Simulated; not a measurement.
**GeHF (triplet): SPW92, PBE, r2SCAN, PBE0, B3LYP, wB97M-V, B2PLYP over vertical spin and charge gaps, cc-pVDZ**

How well do these functionals follow the top wave-function level for GeHF (triplet) over vertical spin and charge gaps?

The runs use an electronic-structure code, Gaussian basis; cc-pVDZ, all electrons in the functionals, frozen cores in the correlation of double hybrids and RPA.

To be run: SPW92, PBE, r2SCAN, PBE0, B3LYP, wB97M-V, B2PLYP, at charge 0, triplet; charge 0, singlet; charge 0, quintet; charge 1, doublet; charge 1, quartet (not every functional at every point).

13 further runs of the same task are left out: 9 for a known fault of the program, 4 set aside as unsound or not needed.

## 1. What is computed

The geometry is a PBE0/def2-TZVP stationary point (not a proven minimum). No spin-orbit coupling is included. The filled d shell of Ge may be among the frozen orbitals whatever the setting's name suggests; the logs give the count.

3 atoms, charge 0, spin multiplicity 3.

Atoms are counted from 1 here; the program's logs count them from 0.

Bond lengths: Ge1–F2 1.745 Å, Ge1–H3 1.562 Å. Angles: F2–Ge1–H3 113.0°.

No dispersion term is added; wB97M-V holds VV10 nonlocal correlation. B3LYP takes the VWN-RPA correlation.

The geometry shown and the zero of energy belong to the point charge 0, triplet. The yardstick, UCCSDTQ, and other wave-function levels (R restricted, U unrestricted, valence and pair active spaces) come from earlier runs.

## 2. SPW92, charge 0, triplet

Contents of in.yaml:

```yaml
crystal:
  periodic: [false, false, false]
  atoms:
    - {symbol: Ge, position_ang: [0.000000, -0.039495, 0.349357]}
    - {symbol: F, position_ang: [0.000000, 0.079196, -1.391730]}
    - {symbol: H, position_ang: [0.000000, 1.353574, 1.054945]}
basis:
  gaussian: {orbitals: cc-pVDZ}
magnetization: {spin_polarized: true, initial_magnetization: 2}
hamiltonian: {xc: {name: SPW92}}
```

Launch:

```sh
$ dft run in.yaml --threads 1 --pin off --events-out ev --progress --plain --max-ram 4096MiB --backend cpu
```

Standard output:

```text
Functional definition: SPW92
  name "SPW92"
  cite "Dirac, Proc. Camb. Phil. Soc. 26, 376 (1930) doi:10.1017/S0305004100016108"
  cite "Slater, Phys. Rev. 81, 385 (1951) doi:10.1103/PhysRev.81.385"
  cite "Perdew & Wang, Phys. Rev. B 45, 13244 (1992) doi:10.1103/PhysRevB.45.13244"
  exchange = slater_x
  correlation = pw_c
569 factors; their error is unknown
mean field evaluation 1: about -59143.4574 eV, gradient 2.0e1 eV
mean field evaluation 2: about -59121.7823 eV, gradient 7.8e1 eV
mean field evaluation 4: about -59144.7642 eV, gradient 2.7e0 eV
mean field evaluation 8: about -59144.8053 eV, gradient 3.6e-2 eV
mean field -59144.80528195 eV, -2173.5315043229 hartree, gradient 2.7e-5 eV, S^2 2.001234; 0 other end points of the search recorded, 0 dependent functions left out
reference -59144.80530623 eV, -2173.5315052149 hartree; 22, 20 occupied and 24, 26 virtual orbitals, 569 factors
Total energy: -59144.80530623 eV, -2173.5315052149 hartree
```

It took 0.39 s on 1 thread of AMD EPYC 7R13, shared host.

From the report: ⟨S²⟩ of the determinant 2.001 (pure triplet: 2.00).

## 3. SPW92, charge 0, quintet

in.yaml: that of step 2 with these lines changed.

```diff
@@ -8,3 +8,3 @@
   gaussian: {orbitals: cc-pVDZ}
-magnetization: {spin_polarized: true, initial_magnetization: 2}
+magnetization: {spin_polarized: true, initial_magnetization: 4}
 hamiltonian: {xc: {name: SPW92}}
```

Launched as before.

Standard output, cut to the lines that bear on the results:

```text
Functional definition: SPW92
  name "SPW92"
  cite "Dirac, Proc. Camb. Phil. Soc. 26, 376 (1930) doi:10.1017/S0305004100016108"
  cite "Slater, Phys. Rev. 81, 385 (1951) doi:10.1103/PhysRev.81.385"
  cite "Perdew & Wang, Phys. Rev. B 45, 13244 (1992) doi:10.1103/PhysRevB.45.13244"
[...]
569 factors; their error is unknown
[...]
mean field -59136.49863056 eV, -2173.2262405147 hartree, gradient 1.0e-5 eV, S^2 6.001694; 7 other end points of the search recorded, 0 dependent functions left out
reference -59136.49865473 eV, -2173.2262414029 hartree; 23, 19 occupied and 23, 27 virtual orbitals, 569 factors
Total energy: -59136.49865473 eV, -2173.2262414029 hartree
```

It took 1.4 s on 1 thread of AMD EPYC 7R13, shared host.

From the report: ⟨S²⟩ of the determinant 6.002 (pure quintet: 6.00).

From charge 0, triplet: +801.5 kJ/mol.

## 4. PBE, charge 0, triplet

in.yaml: that of step 3 with these lines changed.

```diff
@@ -8,3 +8,4 @@
   gaussian: {orbitals: cc-pVDZ}
-magnetization: {spin_polarized: true, initial_magnetization: 4}
-hamiltonian: {xc: {name: SPW92}}
+magnetization: {spin_polarized: true, initial_magnetization: 2}
+hamiltonian: {xc: {name: PBE}}
+output: {orbitals: {seedname: orbitals}}
```

The command is unchanged.

Standard output, cut to the lines that bear on the results:

```text
Functional definition: PBE
  name "PBE"
  cite "Perdew, Burke & Ernzerhof, Phys. Rev. Lett. 77, 3865 (1996) doi:10.1103/PhysRevLett.77.3865"
  parent pbe
[...]
569 factors; their error is unknown
[...]
mean field -59237.43869388 eV, -2176.9357194220 hartree, gradient 3.5e-5 eV, S^2 2.002033; 0 other end points of the search recorded, 0 dependent functions left out
reference -59237.43872299 eV, -2176.9357204919 hartree; 22, 20 occupied and 24, 26 virtual orbitals, 569 factors
Total energy: -59237.43872299 eV, -2176.9357204919 hartree
```

Run time: 0.69 s. Hardware: 1 thread of AMD EPYC 7R13, shared host.

From the report: ⟨S²⟩ of the determinant 2.002 (pure triplet: 2.00).

## 5. PBE, charge 0, singlet

in.yaml: that of step 4 with these lines changed.

```diff
@@ -8,3 +8,3 @@
   gaussian: {orbitals: cc-pVDZ}
-magnetization: {spin_polarized: true, initial_magnetization: 2}
+magnetization: {spin_polarized: true, initial_magnetization: 0}
 hamiltonian: {xc: {name: PBE}}
```

The command is unchanged.

Standard output, cut to the lines that bear on the results:

```text
Functional definition: PBE
  name "PBE"
  cite "Perdew, Burke & Ernzerhof, Phys. Rev. Lett. 77, 3865 (1996) doi:10.1103/PhysRevLett.77.3865"
  parent pbe
[...]
569 factors; their error is unknown
[...]
mean field -59239.03601530 eV, -2176.9944199014 hartree, gradient 2.6e-5 eV, S^2 0.000000; 1 other end points of the search recorded, 0 dependent functions left out
reference -59239.03604014 eV, -2176.9944208145 hartree; 21, 21 occupied and 25, 25 virtual orbitals, 569 factors
Total energy: -59239.03604014 eV, -2176.9944208145 hartree
```

It took 0.85 s on 1 thread of AMD EPYC 7R13, shared host.

From the report: ⟨S²⟩ of the determinant 0.000 (pure singlet: 0.00).

From charge 0, triplet: -154.1 kJ/mol.

## 6. PBE, charge 0, quintet

in.yaml: that of step 5 with these lines changed.

```diff
@@ -8,3 +8,3 @@
   gaussian: {orbitals: cc-pVDZ}
-magnetization: {spin_polarized: true, initial_magnetization: 0}
+magnetization: {spin_polarized: true, initial_magnetization: 4}
 hamiltonian: {xc: {name: PBE}}
```

Launched as before.

Standard output, cut to the lines that bear on the results:

```text
Functional definition: PBE
  name "PBE"
  cite "Perdew, Burke & Ernzerhof, Phys. Rev. Lett. 77, 3865 (1996) doi:10.1103/PhysRevLett.77.3865"
  parent pbe
[...]
569 factors; their error is unknown
[...]
mean field -59229.28455279 eV, -2176.6360602641 hartree, gradient 7.1e-6 eV, S^2 6.002160; 9 other end points of the search recorded, 0 dependent functions left out
reference -59229.28458379 eV, -2176.6360614032 hartree; 23, 19 occupied and 23, 27 virtual orbitals, 569 factors
Total energy: -59229.28458379 eV, -2176.6360614032 hartree
```

Wall time 3.6 s (1 thread of AMD EPYC 7R13, shared host).

From the report: ⟨S²⟩ of the determinant 6.002 (pure quintet: 6.00).

From charge 0, triplet: +786.8 kJ/mol.

## 7. PBE, charge 1, doublet

in.yaml: that of step 6 with these lines changed.

```diff
@@ -8,3 +8,4 @@
   gaussian: {orbitals: cc-pVDZ}
-magnetization: {spin_polarized: true, initial_magnetization: 4}
+total_charge: 1
+magnetization: {spin_polarized: true, initial_magnetization: 1}
 hamiltonian: {xc: {name: PBE}}
```

Same command.

Standard output, cut to the lines that bear on the results:

```text
Functional definition: PBE
  name "PBE"
  cite "Perdew, Burke & Ernzerhof, Phys. Rev. Lett. 77, 3865 (1996) doi:10.1103/PhysRevLett.77.3865"
  parent pbe
[...]
569 factors; their error is unknown
[...]
mean field -59229.80496198 eV, -2176.6551849489 hartree, gradient 3.6e-5 eV, S^2 0.753864; 0 other end points of the search recorded, 0 dependent functions left out
reference -59229.80498700 eV, -2176.6551858685 hartree; 21, 20 occupied and 25, 26 virtual orbitals, 569 factors
Total energy: -59229.80498700 eV, -2176.6551858685 hartree
```

It took 0.72 s on 1 thread of AMD EPYC 7R13, shared host.

From the report: ⟨S²⟩ of the determinant 0.754 (pure doublet: 0.75).

From charge 0, triplet: +736.5 kJ/mol.

## 8. PBE, charge 1, quartet

in.yaml: that of step 7 with these lines changed.

```diff
@@ -9,3 +9,3 @@
 total_charge: 1
-magnetization: {spin_polarized: true, initial_magnetization: 1}
+magnetization: {spin_polarized: true, initial_magnetization: 3}
 hamiltonian: {xc: {name: PBE}}
```

The command is unchanged.

Standard output, cut to the lines that bear on the results:

```text
Functional definition: PBE
  name "PBE"
  cite "Perdew, Burke & Ernzerhof, Phys. Rev. Lett. 77, 3865 (1996) doi:10.1103/PhysRevLett.77.3865"
  parent pbe
[...]
569 factors; their error is unknown
[...]
mean field -59223.83540072 eV, -2176.4358076190 hartree, gradient 1.2e-6 eV, S^2 3.754926; 7 other end points of the search recorded, 0 dependent functions left out
reference -59223.83542960 eV, -2176.4358086802 hartree; 22, 19 occupied and 24, 27 virtual orbitals, 569 factors
Total energy: -59223.83542960 eV, -2176.4358086802 hartree
```

Wall time 2.4 s (1 thread of AMD EPYC 7R13, shared host).

From the report: ⟨S²⟩ of the determinant 3.755 (pure quartet: 3.75).

From charge 0, triplet: +1312.5 kJ/mol.

## 9. r2SCAN, charge 0, triplet

in.yaml: that of step 8 with these lines changed.

```diff
@@ -8,5 +8,3 @@
   gaussian: {orbitals: cc-pVDZ}
-total_charge: 1
-magnetization: {spin_polarized: true, initial_magnetization: 3}
-hamiltonian: {xc: {name: PBE}}
-output: {orbitals: {seedname: orbitals}}
+magnetization: {spin_polarized: true, initial_magnetization: 2}
+hamiltonian: {xc: {name: r2SCAN}}
```

Same command.

Standard output, cut to the lines that bear on the results:

```text
Functional definition: r2SCAN
  name "r2SCAN"
  cite "Furness, Kaplan, Ning, Perdew & Sun, J. Phys. Chem. Lett. 11, 8208 (2020) doi:10.1021/acs.jpclett.0c02405"
  cite "Furness, Kaplan, Ning, Perdew & Sun, J. Phys. Chem. Lett. 11, 9248 (2020) doi:10.1021/acs.jpclett.0c03077"
  parent r2scan
[...]
569 factors; their error is unknown
[...]
mean field -59247.26372331 eV, -2177.2967825940 hartree, gradient 8.1e-5 eV, S^2 2.004457; 0 other end points of the search recorded, 0 dependent functions left out
reference -59247.26373257 eV, -2177.2967829344 hartree; 22, 20 occupied and 24, 26 virtual orbitals, 569 factors
Total energy: -59247.26373257 eV, -2177.2967829344 hartree
```

Wall time 1.8 s (1 thread of AMD EPYC 7R13, shared host).

From the report: ⟨S²⟩ of the determinant 2.004 (pure triplet: 2.00).

## 10. r2SCAN, charge 0, singlet

in.yaml: that of step 9 with these lines changed.

```diff
@@ -8,3 +8,4 @@
   gaussian: {orbitals: cc-pVDZ}
-magnetization: {spin_polarized: true, initial_magnetization: 2}
+magnetization: {spin_polarized: true, initial_magnetization: 0}
 hamiltonian: {xc: {name: r2SCAN}}
+output: {forces: true}
```

Same command.

Standard output, cut to the lines that bear on the results:

```text
Functional definition: r2SCAN
  name "r2SCAN"
  cite "Furness, Kaplan, Ning, Perdew & Sun, J. Phys. Chem. Lett. 11, 8208 (2020) doi:10.1021/acs.jpclett.0c02405"
  cite "Furness, Kaplan, Ning, Perdew & Sun, J. Phys. Chem. Lett. 11, 9248 (2020) doi:10.1021/acs.jpclett.0c03077"
  parent r2scan
[...]
569 factors; their error is unknown
[...]
reference -59248.65673032 eV, -2177.3479746572 hartree; 21, 21 occupied and 25, 25 virtual orbitals, 569 factors
Total energy: -59248.65673032 eV, -2177.3479746572 hartree
Atom 0 at     0.000000    -0.039495     0.349357 Å, force    -0.000000    -2.239261     1.196015 eV/Å
Atom 1 at     0.000000     0.079196    -1.391730 Å, force     0.000000     0.943550    -0.735705 eV/Å
Atom 2 at     0.000000     1.353574     1.054945 Å, force     0.000000     1.295711    -0.460310 eV/Å
Dipole moment:     0.000000     0.069121     0.277466 e Å
```

Wall time 2.5 s (1 thread of AMD EPYC 7R13, shared host).

From the report: ⟨S²⟩ of the determinant 0.000 (pure singlet: 0.00).

From charge 0, triplet: -134.4 kJ/mol.

## 11. r2SCAN, charge 0, quintet

in.yaml: that of step 10 with these lines changed.

```diff
@@ -8,4 +8,3 @@
   gaussian: {orbitals: cc-pVDZ}
-magnetization: {spin_polarized: true, initial_magnetization: 0}
+magnetization: {spin_polarized: true, initial_magnetization: 4}
 hamiltonian: {xc: {name: r2SCAN}}
-output: {forces: true}
```

Same command.

Standard output, cut to the lines that bear on the results:

```text
Functional definition: r2SCAN
  name "r2SCAN"
  cite "Furness, Kaplan, Ning, Perdew & Sun, J. Phys. Chem. Lett. 11, 8208 (2020) doi:10.1021/acs.jpclett.0c02405"
  cite "Furness, Kaplan, Ning, Perdew & Sun, J. Phys. Chem. Lett. 11, 9248 (2020) doi:10.1021/acs.jpclett.0c03077"
  parent r2scan
[...]
569 factors; their error is unknown
[...]
mean field -59239.04137134 eV, -2176.9946167323 hartree, gradient 1.3e-5 eV, S^2 6.004981; 7 other end points of the search recorded, 0 dependent functions left out
reference -59239.04138138 eV, -2176.9946171012 hartree; 23, 19 occupied and 23, 27 virtual orbitals, 569 factors
Total energy: -59239.04138138 eV, -2176.9946171012 hartree
```

Wall time 7.5 s (1 thread of AMD EPYC 7R13, shared host).

From the report: ⟨S²⟩ of the determinant 6.005 (pure quintet: 6.00).

From charge 0, triplet: +793.3 kJ/mol.

## 12. r2SCAN, charge 1, doublet

in.yaml: that of step 11 with these lines changed.

```diff
@@ -8,3 +8,4 @@
   gaussian: {orbitals: cc-pVDZ}
-magnetization: {spin_polarized: true, initial_magnetization: 4}
+total_charge: 1
+magnetization: {spin_polarized: true, initial_magnetization: 1}
 hamiltonian: {xc: {name: r2SCAN}}
```

Launched as before.

Standard output, cut to the lines that bear on the results:

```text
Functional definition: r2SCAN
  name "r2SCAN"
  cite "Furness, Kaplan, Ning, Perdew & Sun, J. Phys. Chem. Lett. 11, 8208 (2020) doi:10.1021/acs.jpclett.0c02405"
  cite "Furness, Kaplan, Ning, Perdew & Sun, J. Phys. Chem. Lett. 11, 9248 (2020) doi:10.1021/acs.jpclett.0c03077"
  parent r2scan
[...]
569 factors; their error is unknown
[...]
mean field -59239.36721918 eV, -2177.0065914194 hartree, gradient 2.0e-5 eV, S^2 0.759130; 0 other end points of the search recorded, 0 dependent functions left out
reference -59239.36722810 eV, -2177.0065917475 hartree; 21, 20 occupied and 25, 26 virtual orbitals, 569 factors
Total energy: -59239.36722810 eV, -2177.0065917475 hartree
```

Run time: 1.6 s. Hardware: 1 thread of AMD EPYC 7R13, shared host.

From the report: ⟨S²⟩ of the determinant 0.759 (pure doublet: 0.75).

From charge 0, triplet: +761.9 kJ/mol.

## 13. r2SCAN, charge 1, quartet

in.yaml: that of step 12 with these lines changed.

```diff
@@ -9,3 +9,4 @@
 total_charge: 1
-magnetization: {spin_polarized: true, initial_magnetization: 1}
+magnetization: {spin_polarized: true, initial_magnetization: 3}
 hamiltonian: {xc: {name: r2SCAN}}
+output: {forces: true}
```

The command is unchanged.

Standard output:

```text
Functional definition: r2SCAN
  name "r2SCAN"
  cite "Furness, Kaplan, Ning, Perdew & Sun, J. Phys. Chem. Lett. 11, 8208 (2020) doi:10.1021/acs.jpclett.0c02405"
  cite "Furness, Kaplan, Ning, Perdew & Sun, J. Phys. Chem. Lett. 11, 9248 (2020) doi:10.1021/acs.jpclett.0c03077"
  parent r2scan
  parameter k0 = 0.174
  parameter k1 = 0.065
  parameter a1 = 4.9479
  exchange = r2scan_x(k0 = k0, k1 = k1, a1 = a1)
  correlation = r2scan_c
569 factors; their error is unknown
mean field evaluation 1: about -59217.7340 eV, gradient 6.3e1 eV
mean field evaluation 2: about -58960.7436 eV, gradient 1.8e2 eV
mean field evaluation 4: about -59227.6098 eV, gradient 3.2e1 eV
mean field evaluation 8: about -59231.9638 eV, gradient 1.1e1 eV
mean field evaluation 16: about -59233.5792 eV, gradient 1.2e-5 eV
mean field evaluation 32: about -59233.4786 eV, gradient 1.4e0 eV
mean field -59233.57921247 eV, -2176.7938860961 hartree, gradient 1.2e-5 eV, S^2 3.761722; 7 other end points of the search recorded, 0 dependent functions left out
the calculation of the forces begins
reference -59233.57922223 eV, -2176.7938864550 hartree; 22, 19 occupied and 24, 27 virtual orbitals, 569 factors
Total energy: -59233.57922223 eV, -2176.7938864550 hartree
Atom 0 at     0.000000    -0.039495     0.349357 Å, force     0.000000    -3.213140     2.312469 eV/Å
Atom 1 at     0.000000     0.079196    -1.391730 Å, force    -0.000000     0.867086    -2.642156 eV/Å
Atom 2 at     0.000000     1.353574     1.054945 Å, force    -0.000000     2.346054     0.329687 eV/Å
Dipole moment:     0.000000     0.205038     0.404435 e Å
```

Wall time 7.5 s (1 thread of AMD EPYC 7R13, shared host).

From the report: ⟨S²⟩ of the determinant 3.762 (pure quartet: 3.75).

From charge 0, triplet: +1320.4 kJ/mol.

## 14. PBE0, charge 0, triplet

in.yaml: that of step 13 with these lines changed.

```diff
@@ -8,5 +8,4 @@
   gaussian: {orbitals: cc-pVDZ}
-total_charge: 1
-magnetization: {spin_polarized: true, initial_magnetization: 3}
-hamiltonian: {xc: {name: r2SCAN}}
-output: {forces: true}
+magnetization: {spin_polarized: true, initial_magnetization: 2}
+hamiltonian: {xc: {name: PBE0}}
+output: {orbitals: {seedname: orbitals}}
```

Launched as before.

Standard output, cut to the lines that bear on the results:

```text
Functional definition: PBE0
  name "PBE0"
  cite "Adamo & Barone, J. Chem. Phys. 110, 6158 (1999) doi:10.1063/1.478522"
  cite "Perdew, Burke & Ernzerhof, Phys. Rev. Lett. 77, 3865 (1996) doi:10.1103/PhysRevLett.77.3865"
  parent pbe
[...]
502 factors; integrals over basis functions are off by at most 1.2e-3 eV
[...]
mean field -59238.89153864 eV, -2176.9891104820 hartree, gradient 5.1e-5 eV, S^2 2.003385; 0 other end points of the search recorded, 0 dependent functions left out
reference -59238.89156061 eV, -2176.9891112895 hartree; 22, 20 occupied and 24, 26 virtual orbitals, 502 factors
Total energy: -59238.89156061 eV, -2176.9891112895 hartree
```

It took 1.1 s on 1 thread of AMD EPYC 7R13, shared host.

From the report: ⟨S²⟩ of the determinant 2.003 (pure triplet: 2.00).

## 15. PBE0, charge 0, singlet

in.yaml: that of step 14 with these lines changed.

```diff
@@ -8,4 +8,4 @@
   gaussian: {orbitals: cc-pVDZ}
-magnetization: {spin_polarized: true, initial_magnetization: 2}
+magnetization: {spin_polarized: true, initial_magnetization: 0}
 hamiltonian: {xc: {name: PBE0}}
-output: {orbitals: {seedname: orbitals}}
+output: {forces: true, orbitals: {seedname: orbitals}}
```

Same command.

Standard output, cut to the lines that bear on the results:

```text
Functional definition: PBE0
  name "PBE0"
  cite "Adamo & Barone, J. Chem. Phys. 110, 6158 (1999) doi:10.1063/1.478522"
  cite "Perdew, Burke & Ernzerhof, Phys. Rev. Lett. 77, 3865 (1996) doi:10.1103/PhysRevLett.77.3865"
  parent pbe
[...]
502 factors; integrals over basis functions are off by at most 1.2e-3 eV
[...]
reference -59240.40868884 eV, -2177.0448647236 hartree; 21, 21 occupied and 25, 25 virtual orbitals, 502 factors
Total energy: -59240.40868884 eV, -2177.0448647236 hartree
Atom 0 at     0.000000    -0.039495     0.349357 Å, force     0.000000    -2.236122     1.138041 eV/Å
Atom 1 at     0.000000     0.079196    -1.391730 Å, force    -0.000000     0.928817    -0.698880 eV/Å
Atom 2 at     0.000000     1.353574     1.054945 Å, force     0.000000     1.307305    -0.439161 eV/Å
Dipole moment:     0.000000     0.069618     0.303568 e Å
```

Wall time 1.7 s (1 thread of AMD EPYC 7R13, shared host).

From the report: ⟨S²⟩ of the determinant 0.000 (pure singlet: 0.00).

From charge 0, triplet: -146.4 kJ/mol.

## 16. PBE0, charge 0, quintet

in.yaml: that of step 15 with these lines changed.

```diff
@@ -8,4 +8,4 @@
   gaussian: {orbitals: cc-pVDZ}
-magnetization: {spin_polarized: true, initial_magnetization: 0}
+magnetization: {spin_polarized: true, initial_magnetization: 4}
 hamiltonian: {xc: {name: PBE0}}
-output: {forces: true, orbitals: {seedname: orbitals}}
+output: {orbitals: {seedname: orbitals}}
```

Same command.

Standard output, cut to the lines that bear on the results:

```text
Functional definition: PBE0
  name "PBE0"
  cite "Adamo & Barone, J. Chem. Phys. 110, 6158 (1999) doi:10.1063/1.478522"
  cite "Perdew, Burke & Ernzerhof, Phys. Rev. Lett. 77, 3865 (1996) doi:10.1103/PhysRevLett.77.3865"
  parent pbe
[...]
502 factors; integrals over basis functions are off by at most 1.2e-3 eV
[...]
mean field -59230.59458914 eV, -2176.6842032120 hartree, gradient 1.3e-5 eV, S^2 6.004941; 3 other end points of the search recorded, 0 dependent functions left out
reference -59230.59461245 eV, -2176.6842040686 hartree; 23, 19 occupied and 23, 27 virtual orbitals, 502 factors
Total energy: -59230.59461245 eV, -2176.6842040686 hartree
```

Run time: 2.1 s. Hardware: 1 thread of AMD EPYC 7R13, shared host.

From the report: ⟨S²⟩ of the determinant 6.005 (pure quintet: 6.00).

From charge 0, triplet: +800.5 kJ/mol.

## 17. PBE0, charge 1, doublet

in.yaml: that of step 16 with these lines changed.

```diff
@@ -8,3 +8,4 @@
   gaussian: {orbitals: cc-pVDZ}
-magnetization: {spin_polarized: true, initial_magnetization: 4}
+total_charge: 1
+magnetization: {spin_polarized: true, initial_magnetization: 1}
 hamiltonian: {xc: {name: PBE0}}
```

Same command.

Standard output, cut to the lines that bear on the results:

```text
Functional definition: PBE0
  name "PBE0"
  cite "Adamo & Barone, J. Chem. Phys. 110, 6158 (1999) doi:10.1063/1.478522"
  cite "Perdew, Burke & Ernzerhof, Phys. Rev. Lett. 77, 3865 (1996) doi:10.1103/PhysRevLett.77.3865"
  parent pbe
[...]
501 factors; integrals over basis functions are off by at most 1.2e-3 eV
[...]
mean field -59231.06232354 eV, -2176.7013921341 hartree, gradient 8.2e-5 eV, S^2 0.757018; 0 other end points of the search recorded, 0 dependent functions left out
reference -59231.06234247 eV, -2176.7013928298 hartree; 21, 20 occupied and 25, 26 virtual orbitals, 501 factors
Total energy: -59231.06234247 eV, -2176.7013928298 hartree
```

Run time: 1.1 s. Hardware: 1 thread of AMD EPYC 7R13, shared host.

From the report: ⟨S²⟩ of the determinant 0.757 (pure doublet: 0.75).

From charge 0, triplet: +755.4 kJ/mol.

(Part 1 of 3 ends here.)
